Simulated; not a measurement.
# C₂H₉FGaP: a spread of methods and bases, part 2 of 2

Gaussian basis; the settings change from run to run. The steps go on from the part before.

### Step 9. wPBEh/cc-pVTZ

This run has unrestricted orbitals, a grid of angular degree 23.

Contents of in.yaml:

```yaml
crystal:
  periodic: [false, false, false]
  atoms:
    - {symbol: C, position_ang: [-1.703029, 1.190755, -0.306050]}
    - {symbol: Ga, position_ang: [0.160357, 0.709206, 0.108381]}
    - {symbol: C, position_ang: [0.988756, 0.267668, 1.838751]}
    - {symbol: F, position_ang: [1.334725, 1.401054, -1.065993]}
    - {symbol: P, position_ang: [0.400852, -1.592749, -1.190932]}
    - {symbol: H, position_ang: [-1.935442, 2.173029, 0.112969]}
    - {symbol: H, position_ang: [-1.858247, 1.242965, -1.385149]}
    - {symbol: H, position_ang: [-2.409919, 0.473256, 0.116897]}
    - {symbol: H, position_ang: [2.013598, -0.080564, 1.698470]}
    - {symbol: H, position_ang: [0.425779, -0.501105, 2.372986]}
    - {symbol: H, position_ang: [1.021619, 1.156964, 2.473198]}
    - {symbol: H, position_ang: [0.972368, -2.744843, -0.607755]}
    - {symbol: H, position_ang: [1.257099, -1.490449, -2.305058]}
    - {symbol: H, position_ang: [-0.681617, -2.234486, -1.831813]}
basis:
  gaussian: {orbitals: cc-pVTZ, final_grid: {core_spheres: 8, valence_spheres: 7, degree: 23}}
magnetization: {spin_polarized: true, initial_magnetization: 0}
hamiltonian: {xc: {name: wPBEh}}
output: {forces: true}
```

Run with:

```console
dft run in.yaml --threads 4 --pin off --events-out ev --progress --plain --max-ram 11315MiB
```

What it wrote, cut to the lines that bear on the results:

```text
Functional definition: wPBEh
  name "wPBEh"
  cite "Heyd, Scuseria & Ernzerhof, J. Chem. Phys. 118, 8207 (2003) doi:10.1063/1.1564060"
  cite "Krukau, Vydrov, Izmaylov & Scuseria, J. Chem. Phys. 125, 224106 (2006) doi:10.1063/1.2404663"
  cite "Heyd & Scuseria, J. Chem. Phys. 120, 7274 (2004) doi:10.1063/1.1668634"
  cite "Ernzerhof & Perdew, J. Chem. Phys. 109, 3313 (1998) doi:10.1063/1.476928"
  cite "Perdew, Burke & Ernzerhof, Phys. Rev. Lett. 77, 3865 (1996) doi:10.1103/PhysRevLett.77.3865"
  parent pbe
[...]
1716 factors; their error is unknown
142 factors; integrals over basis functions are off by at most 5.5e-7 eV
[...]
mean field -66594.29917621 eV, -2447.2953554886 hartree, gradient 2.8e-5 eV, S^2 0.000000; 0 other end points of the search recorded, 0 dependent functions left out
[...]
Atom 4 at     0.400852    -1.592749    -1.190932 Å, force    -0.003657     0.001572     0.005716 eV/Å
Atom 5 at    -1.935442     2.173029     0.112969 Å, force     0.006246    -0.022990    -0.014540 eV/Å
Atom 6 at    -1.858247     1.242965    -1.385149 Å, force     0.000960     0.001875     0.033536 eV/Å
Atom 7 at    -2.409919     0.473256     0.116897 Å, force     0.023180     0.025732    -0.011094 eV/Å
Atom 8 at     2.013598    -0.080564     1.698470 Å, force    -0.030283     0.011721     0.008921 eV/Å
Atom 9 at     0.425779    -0.501105     2.372986 Å, force     0.016441     0.027841    -0.016009 eV/Å
Atom 10 at     1.021619     1.156964     2.473198 Å, force     0.003062    -0.022212    -0.016711 eV/Å
Atom 11 at     0.972368    -2.744843    -0.607755 Å, force     0.019735    -0.042794     0.015540 eV/Å
Atom 12 at     1.257099    -1.490449    -2.305058 Å, force     0.027582     0.004109    -0.037697 eV/Å
Atom 13 at    -0.681617    -2.234486    -1.831813 Å, force    -0.034415    -0.027817    -0.022989 eV/Å
Dipole moment:    -0.270600    -0.817823    -0.015020 e Å
```

Wall time 11 s (4 threads of Intel Xeon Platinum 8259CL at 2.50GHz, shared host); peak memory 1.3 GiB.

Largest force 0.059 eV/Å, dipole 4.14 D, ⟨S²⟩ 0.000.

### Step 10. CAM-B3LYP/def2-mTZVP

Options: unrestricted orbitals, atoms shaken by 0.03 Å, density fitting with def2-universal-jkfit, D4 dispersion, relativity set to none.

Contents of in.yaml:

```yaml
crystal:
  periodic: [false, false, false]
  atoms:
    - {symbol: C, position_ang: [-1.675323, 1.216131, -0.310452]}
    - {symbol: Ga, position_ang: [0.166594, 0.734310, 0.087916]}
    - {symbol: C, position_ang: [1.010897, 0.264152, 1.810097]}
    - {symbol: F, position_ang: [1.326647, 1.379092, -1.047236]}
    - {symbol: P, position_ang: [0.451201, -1.582106, -1.199334]}
    - {symbol: H, position_ang: [-1.895291, 2.174935, 0.141773]}
    - {symbol: H, position_ang: [-1.850099, 1.281860, -1.431578]}
    - {symbol: H, position_ang: [-2.352136, 0.457882, 0.090548]}
    - {symbol: H, position_ang: [2.036916, -0.080668, 1.678728]}
    - {symbol: H, position_ang: [0.423406, -0.492632, 2.363185]}
    - {symbol: H, position_ang: [0.962798, 1.129279, 2.518740]}
    - {symbol: H, position_ang: [0.954845, -2.726554, -0.611000]}
    - {symbol: H, position_ang: [1.205882, -1.498118, -2.320228]}
    - {symbol: H, position_ang: [-0.658620, -2.261299, -1.790278]}
basis:
  gaussian: {orbitals: def2-mTZVP, fitting: {mean_field: def2-universal-jkfit}}
magnetization: {spin_polarized: true, initial_magnetization: 0}
hamiltonian: {xc: {name: CAM-B3LYP}, dispersion: d4, pseudopotentials: {relativity: none}}
output: {forces: true}
```

The command is unchanged.

What it wrote, cut to the lines that bear on the results:

```text
Functional definition: CAM-B3LYP
  name "CAM-B3LYP"
  cite "Yanai, Tew & Handy, Chem. Phys. Lett. 393, 51 (2004) doi:10.1016/j.cplett.2004.06.011"
  cite "Iikura, Tsuneda, Yanai & Hirao, J. Chem. Phys. 115, 3540 (2001) doi:10.1063/1.1383587"
  cite "Becke, Phys. Rev. A 38, 3098 (1988) doi:10.1103/PhysRevA.38.3098"
  cite "Lee, Yang & Parr, Phys. Rev. B 37, 785 (1988) doi:10.1103/PhysRevB.37.785"
  cite "Vosko, Wilk & Nusair, Can. J. Phys. 58, 1200 (1980) doi:10.1139/p80-159"
[...]
  # Exact exchange under (alpha + beta erf(omega r))/r, Becke's under what is left of 1/r.
[...]
783 factors; integrals over basis functions are off by at most 1.6e0 eV
783 factors; integrals over basis functions are off by at most 4.7e-7 eV
[...]
mean field -66608.93602536 eV, -2447.8332497737 hartree, gradient 1.9e-5 eV, S^2 0.000000; 0 other end points of the search recorded, 0 dependent functions left out
[...]
Atom 4 at     0.451201    -1.582106    -1.199334 Å, force    -1.678734    -0.000640     0.601732 eV/Å
Atom 5 at    -1.895291     2.174935     0.141773 Å, force    -0.247372     0.192187     0.013984 eV/Å
Atom 6 at    -1.850099     1.281860    -1.431578 Å, force     0.190285     0.028962     1.382878 eV/Å
Atom 7 at    -2.352136     0.457882     0.090548 Å, force    -0.091651     0.194649    -0.000664 eV/Å
Atom 8 at     2.036916    -0.080668     1.678728 Å, force    -0.066668     0.123705     0.175713 eV/Å
Atom 9 at     0.423406    -0.492632     2.363185 Å, force     0.351390    -0.009180    -0.448692 eV/Å
Atom 10 at     0.962798     1.129279     2.518740 Å, force     0.440080    -0.448181    -0.702603 eV/Å
Atom 11 at     0.954845    -2.726554    -0.611000 Å, force     0.520907    -0.439936     0.227489 eV/Å
Atom 12 at     1.205882    -1.498118    -2.320228 Å, force     0.891226    -0.012324    -1.002978 eV/Å
Atom 13 at    -0.658620    -2.261299    -1.790278 Å, force     0.206907     0.333299     0.127048 eV/Å
Dipole moment:    -0.267121    -0.795084    -0.028217 e Å
```

It took 4.3 s on 4 threads of Intel Xeon Platinum 8259CL at 2.50GHz, shared host; peak memory 0.69 GiB.

Largest force 1.783 eV/Å, dipole 4.03 D, ⟨S²⟩ 0.000.

### Step 11. All runs side by side

| level | charge | multiplicity | geometry | functions | energy (eV) | time |
| --- | --- | --- | --- | --- | --- | --- |
| wB97/x2c-TZVPPall | 0 | 1 | relaxed | 309 | -67155.701 | 19 s |
| r2SCANh/def2-TZVPP | 0 | 1 | shaken | 309 | -66601.722 | 7 s |
| wB97X/cc-pVTZ | 0 | 1 | shaken | 293 | -66603.848 | 15 s |
| r2SCAN50/def2-mTZVP | 0 | 1 | relaxed | 142 | -66601.666 | 3.2 s |
| r2SCAN/cc-pVTZ-DK | 1 | 2 | relaxed | 293 | -67138.663 | 24 s |
| BLYP/cc-pVDZ | 0 | 3 | relaxed | 132 | -66598.548 | 31 s |
| SVWN5/x2c-TZVPPall | 0 | 1 | shaken | 309 | -66988.356 | 3.6 s |
| wPBEh/cc-pVTZ | 0 | 1 | relaxed | 293 | -66594.299 | 11 s |
| CAM-B3LYP/def2-mTZVP | 0 | 1 | shaken | 142 | -66609.209 | 4.3 s |

### Step 12. Results

What follows sums up all 2 parts.

| quantity | value |
| --- | --- |
| runs | 9 |
| quickest | r2SCAN50/def2-mTZVP, 3.2 s |
| slowest | BLYP/cc-pVDZ, 31 s |
| spread of total energies, same state and geometry | 561.4 eV |
| dipole, same state and geometry | 4.14 to 4.43 D |

What this shows: BLYP/cc-pVDZ took 10 times as long as r2SCAN50/def2-mTZVP. The jobs differ in tasks and options as well as level. Total energies at one charge and spin differ by 561 eV between levels, so only differences within one level mean anything. Some of these runs are scalar-relativistic and others not, which shifts the totals of all-electron atoms past neon by several eV an atom and more; core potentials, where a basis has them, take the core out of the total altogether. At the PBE0-D4/def2-TZVP geometry and in the same state, the sound runs without point charges leave forces up to 0.44 eV/Å (r2SCAN50/def2-mTZVP), against 13.4 eV/Å where the atoms were moved. At that geometry and state the dipole changes by 7 % between the lowest and highest value.
